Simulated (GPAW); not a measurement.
Crystal: HfB.

```
Hf B
1.0
     0.00000    2.31000    2.31000
     2.31000    0.00000    2.31000
     2.31000    2.31000    0.00000
Hf B
1 1
Direct
  0.50000 0.50000 0.50000
  0.00000 0.00000 0.00000
```

Base run:

| Item | Value |
| --- | --- |
| Program | GPAW 26.7.0 |
| Functional | r2SCAN |
| Potentials or basis | GPAW PAW data sets (gpaw-data 1.2.1) |
| Cutoff | 800 eV |
| Basis | pw |
| k mesh | 10 × 10 × 10 |
| Occupations | fermi-dirac, width 0.05 eV |
| Spin | no spin polarisation |
| Hubbard terms | Hf d U = 1 eV |

Its results: band gap on the k mesh none (metal or under the smearing width); pressure 35.2 GPa.

Task: After a change of settings the same cell gave: band gap on the k mesh none (metal or under the smearing width); pressure 39.1 GPa. Which change was it?
A. hubbard terms from Hf d U = 1 eV to none
B. hubbard terms from Hf d U = 1 eV to Hf d U = 8 eV
C. hubbard terms from Hf d U = 1 eV to Hf d U = 2 eV

Result: C.

Caveats: the pressure on the cell as given is tens of GPa; the PAW data sets were made with another functional, which shifts forces and pressure a little; U without spin polarisation on a metal has little footing; the U is typed as a test and isn't derived for this compound.

Runs at the PBE level aren't shown here.

Wall times with 2 atoms in the input: r2SCAN single point, 65 s; r2SCAN+U single point (7 runs), 66 to 77 s each. They ran on one thread of Arm Neoverse V2. This isn't a like-for-like benchmark. The hosts were shared with other jobs.
